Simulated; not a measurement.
# AlGaH+ (triplet): correlated methods under varied settings

Aim: run AlGaH+ (triplet) at one geometry under a spread of methods and options, and see what each costs and gives.

Computed with an electronic-structure code, Gaussian basis. Level: the settings change from run to run.

14 further runs of the same task are left out: 9 that didn't finish, 5 set aside as unsound or not needed.

## 1. The geometry

The geometry is a PBE0/def2-TZVP stationary point (not a proven minimum) of the parent state, kept for this charge and spin. No spin-orbit coupling is included. The filled d shell of Ga may be among the frozen orbitals whatever the setting's name suggests; the logs give the count.

3 atoms, charge 1, spin multiplicity 3.

Atoms are counted from 1 here; the program's logs count them from 0.

Bond lengths: Al1–Ga2 2.308 Å, Ga2–H3 1.559 Å. Angles: Al1–Ga2–H3 180.0°.

## 2. NEVPT2(8,5)/6-31G

in.yaml reads:

```yaml
crystal:
  periodic: [false, false, false]
  atoms:
    - {symbol: Al, position_ang: [0.000000, 0.000000, 2.058500]}
    - {symbol: Ga, position_ang: [0.000000, 0.000000, -0.249900]}
    - {symbol: H, position_ang: [0.000000, 0.000000, -1.808600]}
basis:
  gaussian: {orbitals: 6-31G}
total_charge: 1
magnetization: {spin_polarized: false, initial_magnetization: 2}
correlation: {method: sc_nevpt2, electrons: valence, active_space: {window: {electrons: 8, orbitals: 5}}}
```

Started as:

```console
> dft run in.yaml --threads 1 --pin off --events-out ev --progress --plain --max-ram 2393MiB
```

The program printed:

```text
Functional definition: HF
  name "HF"
  cite "Fock, Z. Phys. 61, 126 (1930) doi:10.1007/BF01340294"
  parent pbe
  exchange = exact_x
  correlation = 0
420 factors; integrals over basis functions are off by at most 5.8e-4 eV
mean field evaluation 1: about -58914.1224 eV, gradient 6.3e0 eV
mean field evaluation 2: about -58914.1424 eV, gradient 6.3e0 eV
mean field evaluation 4: about -58914.9578 eV, gradient 1.9e0 eV
mean field evaluation 8: about -58915.1035 eV, gradient 5.0e-1 eV
mean field evaluation 16: about -58915.1180 eV, gradient 1.5e-6 eV
mean field evaluation 32: about -58915.1180 eV, gradient 4.3e-3 eV
mean field -58915.11795529 eV, -2165.0906507556 hartree, gradient 2.6e-6 eV, S^2 2.000000; 3 other end points of the search recorded, 0 dependent functions left out
reference -58915.11795529 eV, -2165.0906507556 hartree; 23, 21 occupied and 21, 23 virtual orbitals, 420 factors
state -58915.11811337 eV, -2165.0906565650 hartree
state -58915.11811337 eV, -2165.0906565650 hartree; corrected -58920.62507166 eV, -2165.2930335496 hartree
WARN: 3 active orbitals are nearly empty or full. The corrections depend on them more than the energy does, and are more stable in an active space without them
Total energy: -58920.62507166 eV, -2165.2930335496 hartree
```

It took 1.5 s on 1 thread of Arm Neoverse V2, shared host.

From the report: 12 determinants; active occupations 2.00, 2.00, 2.00, 1.00, 1.00. The report marks this result as in doubt.

## 3. BCCD on UHF/6-31G

in.yaml reads:

```yaml
crystal:
  periodic: [false, false, false]
  atoms:
    - {symbol: Al, position_ang: [0.000000, 0.000000, 2.058500]}
    - {symbol: Ga, position_ang: [0.000000, 0.000000, -0.249900]}
    - {symbol: H, position_ang: [0.000000, 0.000000, -1.808600]}
basis:
  gaussian: {orbitals: 6-31G}
total_charge: 1
magnetization: {spin_polarized: true, initial_magnetization: 2}
correlation: {method: bccd, electrons: outside_noble_gas}
scf: {omitted_lower_state_checks: [cluster_reference]}
output: {forces: true}
```

The command is unchanged.

The program printed, shortened:

```text
Functional definition: HF
  name "HF"
  cite "Fock, Z. Phys. 61, 126 (1930) doi:10.1007/BF01340294"
  parent pbe
[...]
420 factors; integrals over basis functions are off by at most 5.8e-4 eV
[...]
mean field -58915.14641343 eV, -2165.0916965731 hartree, gradient 2.5e-6 eV, S^2 2.006709; 3 other end points of the search recorded, 0 dependent functions left out
19 core orbitals not correlated: weight in the atoms' cores, before any rotation towards them, 0.994 or more for the frozen orbitals, at most 0.002 for the correlated occupied ones
reference -58915.14641343 eV, -2165.0916965731 hartree; 4, 2 occupied and 21, 23 virtual orbitals, 420 factors
second order -1.03535453 eV of doubles, -0.00000000 eV of singles
cycle   1  -1.34707183 eV  change   -3.1e-1 eV  update   6.3e-2
[...]
cycle  13  -1.57142858 eV  change    4.2e-7 eV  update   6.3e-7
[...]
Total energy: -58916.71784201 eV, -2165.1494455082 hartree
Atom 0 at     0.000000     0.000000     2.058500 Å, force     0.000000     0.000000     2.471820 eV/Å
Atom 1 at     0.000000     0.000000    -0.249900 Å, force    -0.000000    -0.000000    -2.201783 eV/Å
Atom 2 at     0.000000     0.000000    -1.808600 Å, force     0.000000    -0.000000    -0.270037 eV/Å
Dipole moment:     0.000000     0.000000     0.548320 e Å
Checks for a lower state left out: cluster_reference
```

It took 1.7 s on 1 thread of Arm Neoverse V2, shared host.

From the report: ⟨S²⟩ of the determinant 2.007 (pure triplet: 2.00); correlation -1.5714 eV; largest double amplitude 0.09.

## 4. NEVPT2(8,7)/6-31G

in.yaml reads:

```yaml
crystal:
  periodic: [false, false, false]
  atoms:
    - {symbol: Al, position_ang: [0.000000, 0.000000, 2.058500]}
    - {symbol: Ga, position_ang: [0.000000, 0.000000, -0.249900]}
    - {symbol: H, position_ang: [0.000000, 0.000000, -1.808600]}
basis:
  gaussian: {orbitals: 6-31G}
total_charge: 1
magnetization: {spin_polarized: false, initial_magnetization: 2}
correlation: {method: sc_nevpt2, electrons: valence, active_space: {window: {electrons: 8, orbitals: 7}}}
scf: {lower_state_search: light}
```

The command is unchanged.

The program printed:

```text
Functional definition: HF
  name "HF"
  cite "Fock, Z. Phys. 61, 126 (1930) doi:10.1007/BF01340294"
  parent pbe
  exchange = exact_x
  correlation = 0
420 factors; integrals over basis functions are off by at most 5.8e-4 eV
mean field evaluation 1: about -58914.1224 eV, gradient 6.3e0 eV
mean field evaluation 2: about -58914.1424 eV, gradient 6.3e0 eV
mean field evaluation 4: about -58914.9578 eV, gradient 1.9e0 eV
mean field evaluation 8: about -58915.1035 eV, gradient 5.0e-1 eV
mean field evaluation 16: about -58915.1180 eV, gradient 1.5e-6 eV
mean field evaluation 32: about -58915.1180 eV, gradient 4.3e-3 eV
mean field -58915.11795529 eV, -2165.0906507556 hartree, gradient 2.6e-6 eV, S^2 2.000000; 3 other end points of the search recorded, 0 dependent functions left out
reference -58915.11795529 eV, -2165.0906507556 hartree; 23, 21 occupied and 21, 23 virtual orbitals, 420 factors
state -58915.89191557 eV, -2165.1190932713 hartree
state -58915.89191557 eV, -2165.1190932713 hartree; corrected -58921.05044026 eV, -2165.3086655572 hartree
Total energy: -58921.05044026 eV, -2165.3086655572 hartree
```

Wall time 5.5 s (1 thread of Arm Neoverse V2, shared host).

From the report: 600 determinants; active occupations 2.00, 1.98, 1.96, 1.01, 0.99, 0.03, 0.03.

## 5. MRCISD+Q(relaxed)(2,8)/6-31G

in.yaml, as its differences from that of step 4:

```diff
@@ -10,3 +10,3 @@
 magnetization: {spin_polarized: false, initial_magnetization: 2}
-correlation: {method: sc_nevpt2, electrons: valence, active_space: {window: {electrons: 8, orbitals: 7}}}
+correlation: {method: fic_mrcisd_q_relaxed, electrons: outside_noble_gas, active_space: {window: {electrons: 2, orbitals: 8}}}
 scf: {lower_state_search: light}
```

Same command.

The program printed, shortened:

```text
Functional definition: HF
  name "HF"
  cite "Fock, Z. Phys. 61, 126 (1930) doi:10.1007/BF01340294"
  parent pbe
[...]
420 factors; integrals over basis functions are off by at most 5.8e-4 eV
[...]
mean field -58915.11795529 eV, -2165.0906507556 hartree, gradient 2.6e-6 eV, S^2 2.000000; 3 other end points of the search recorded, 0 dependent functions left out
reference -58915.11795529 eV, -2165.0906507556 hartree; 23, 21 occupied and 21, 23 virtual orbitals, 420 factors
state -58915.20636703 eV, -2165.0938998271 hartree
contracted CI cycle   1: correlation 0.00000000 eV, 0.0000000000 hartree, residual 6.91e0 eV
contracted CI cycle   2: correlation -1.32034261 eV, -0.0485216961 hartree, residual 2.24e0 eV
contracted CI cycle   3: correlation -1.43900655 eV, -0.0528825155 hartree, residual 1.05e0 eV
contracted CI cycle   4: correlation -1.46421004 eV, -0.0538087266 hartree, residual 4.61e-1 eV
contracted CI cycle   5: correlation -1.46919393 eV, -0.0539918810 hartree, residual 2.15e-1 eV
contracted CI cycle   6: correlation -1.47020555 eV, -0.0540290576 hartree, residual 9.34e-2 eV
contracted CI cycle   7: correlation -1.47040494 eV, -0.0540363849 hartree, residual 4.30e-2 eV
contracted CI cycle   8: correlation -1.47044515 eV, -0.0540378624 hartree, residual 1.91e-2 eV
contracted CI cycle   9: correlation -1.47045304 eV, -0.0540381524 hartree, residual 7.66e-3 eV
contracted CI cycle  10: correlation -1.47045434 eV, -0.0540382005 hartree, residual 3.61e-3 eV
contracted CI cycle  11: correlation -1.47045461 eV, -0.0540382101 hartree, residual 1.76e-3 eV
contracted CI cycle  12: correlation -1.47045467 eV, -0.0540382125 hartree, residual 7.72e-4 eV
state -58915.20636703 eV, -2165.0938998271 hartree; corrected -58916.78590526 eV, -2165.1519467864 hartree
WARN: 2 active orbitals are nearly empty or full. The corrections depend on them more than the energy does, and are more stable in an active space without them
Total energy: -58916.78590526 eV, -2165.1519467864 hartree
```

Run time: 14 s. Hardware: 1 thread of Arm Neoverse V2, shared host.

From the report: 32 determinants; active occupations 0.99, 0.99, 0.01, 0.01, 0.00, 0.00, 0.00, 0.00. The report marks this result as in doubt.

## 6. All runs side by side

Where basis and cores are those of an earlier FCI/6-31G run (-58916.7715 eV), and the state is the same kind, the miss against it is given. † marks a result that the program doubts.

```
                         level         correlated  functions  energy (eV)  from FCI (meV)   time
           NEVPT2(8,5)/6-31G †            valence         44  -58920.6251                  1.5 s
             BCCD on UHF/6-31G  outside noble gas         44  -58916.7178            53.7  1.7 s
             NEVPT2(8,7)/6-31G            valence         44  -58921.0504                  5.5 s
MRCISD+Q(relaxed)(2,8)/6-31G †  outside noble gas         44  -58916.7859           -14.4   14 s
```

## 7. What came out

```
quantity                                 value
    runs                                     4
quickest            NEVPT2(8,5)/6-31G †, 1.5 s
 slowest  MRCISD+Q(relaxed)(2,8)/6-31G †, 14 s
```

**Reading.** Total energies in different bases, with other cores or another treatment of relativity can't be set against each other. MRCISD+Q(relaxed)(2,8)/6-31G † took 9 times as long as NEVPT2(8,5)/6-31G †; the jobs differ in more than the method. Among the correlated runs with a miss given, it spans -14 to +54 meV.
